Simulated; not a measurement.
# P2O5: one candidate structure

Where does P2O5 go from the start given, structure reported for this formula (Fdd2, No. 43)?

Program: an electronic-structure code. Level of theory: DFT PBE, scalar-relativistic, plane waves, PAW. These are calculated values, not measurements.

## (1) The system as given

The structure is orthorhombic, space group Fdd2 (No. 43). Conventional cell: a = 8.115 Å, b = 16.314 Å, c = 5.265 Å, α = 90.00°, β = 90.00°, γ = 90.00°. Around P (site symmetry 1) lie 4 O at 1.44 to 1.58 Å. O (site symmetry 1) is surrounded by 1 P at 1.44 Å. O (site symmetry 1) has 2 P at 1.56 to 1.58 Å as nearest neighbours. O (site symmetry 2) is surrounded by 2 P at 1.58 Å.

Coordinates:

```cif
data_structure
_symmetry_space_group_name_H-M 'Fdd2'
_symmetry_Int_Tables_number 43
_cell_length_a 8.1150
_cell_length_b 16.3140
_cell_length_c 5.2650
_cell_angle_alpha 90.000
_cell_angle_beta 90.000
_cell_angle_gamma 90.000
_cell_volume 697.02
loop_
_atom_site_label
_atom_site_type_symbol
_atom_site_symmetry_multiplicity
_atom_site_Wyckoff_symbol
_atom_site_fract_x
_atom_site_fract_y
_atom_site_fract_z
_atom_site_occupancy
P1 P 16 b 0.58060 0.07523 0.50000 1
O1 O 16 b 0.16500 0.05602 0.76590 1
O2 O 16 b 0.93042 0.13659 0.97440 1
O3 O 8 a 0.00000 0.00000 0.14340 1
```

## (2) Probe: one point at the start

input.yaml reads:

```yaml
crystal:
  lattice:
    - [0.0, 8.157, 2.6325]
    - [4.0575, 0.0, 2.6325]
    - [4.0575, 8.157, 0.0]
  atoms:
    - { symbol: P, position: [0.84417, 0.15583, 0.00537] }
    - { symbol: P, position: [0.15583, 0.84417, 0.99463] }
    - { symbol: P, position: [0.24463, 0.25537, 0.40583] }
    - { symbol: P, position: [0.25537, 0.24463, 0.09417] }
    - { symbol: O, position: [0.01308, 0.45512, 0.87488] }
    - { symbol: O, position: [0.45512, 0.01308, 0.65692] }
    - { symbol: O, position: [0.37512, 0.59308, 0.23692] }
    - { symbol: O, position: [0.59308, 0.37512, 0.79488] }
    - { symbol: O, position: [0.95859, 0.09261, 0.76823] }
    - { symbol: O, position: [0.09261, 0.95859, 0.18057] }
    - { symbol: O, position: [0.48177, 0.06943, 0.29141] }
    - { symbol: O, position: [0.06943, 0.48177, 0.15739] }
    - { symbol: O, position: [0.8566, 0.8566, 0.1434] }
    - { symbol: O, position: [0.1066, 0.1066, 0.3934] }
basis:
  ecutwfc: 420
kpoints:
  mp_grid: { grid: [4, 4, 4] }
hamiltonian:
  xc: pbe
scf:
  occupations: { method: gaussian, width: 0.1 }
  lower_state_search: "off"
output:
  forces: true
  stress: true
  eigenvalues: true
```

Run with:

```sh
$ dft run input.yaml --threads 1 --pin off --max-ram 2560MiB --backend cpu --events-out ev --progress --plain --runs-dir out
```

What it wrote, cut to the lines that bear on the results:

```text
[...]
SCF converged after 7 iterations
Free energy (F): -8699.141712 eV
[...]
E sigma→0 (E₀):  -8699.141712 eV
Fermi energy:    5.294279 eV
[...]
--- Forces (eV/Å), atoms counted from 1 ---
  atom   1  P     -0.01733834     0.08555302     0.14492243
  atom   2  P      0.01733834    -0.08555302     0.14492243
  atom   3  P     -0.01733834    -0.08555302     0.14492243
  atom   4  P      0.01733834     0.08555302     0.14492243
  atom   5  O      0.50538527     0.20840126     0.86534177
  atom   6  O     -0.50538527    -0.20840126     0.86534177
  atom   7  O      0.50538527    -0.20840126     0.86534177
  atom   8  O     -0.50538527     0.20840126     0.86534177
[...]
--- Stress (GPa, compression-positive) ---
        8.179327       0.000000       0.000000
        0.000000       7.538229       0.000000
        0.000000       0.000000       9.863344
  P = ⅓ Tr σ = 8.5270 GPa (85.270 kbar)
--- Band table (eV; the first three rows and the last of 18) ---
[...]
```

Run time: 6.9 s. Hardware: 1 thread of INTEL XEON PLATINUM 8581C at 2.30GHz (Emerald Rapids), shared host; peak memory 0.48 GiB.

Read-out: pressure 8.5 GPa, largest force 1.02 eV/Å, gap on this mesh 5.79 eV. Stress or forces are large, so a loose relaxation on a coarse mesh comes first.

(Continued in part 2 of 3.)
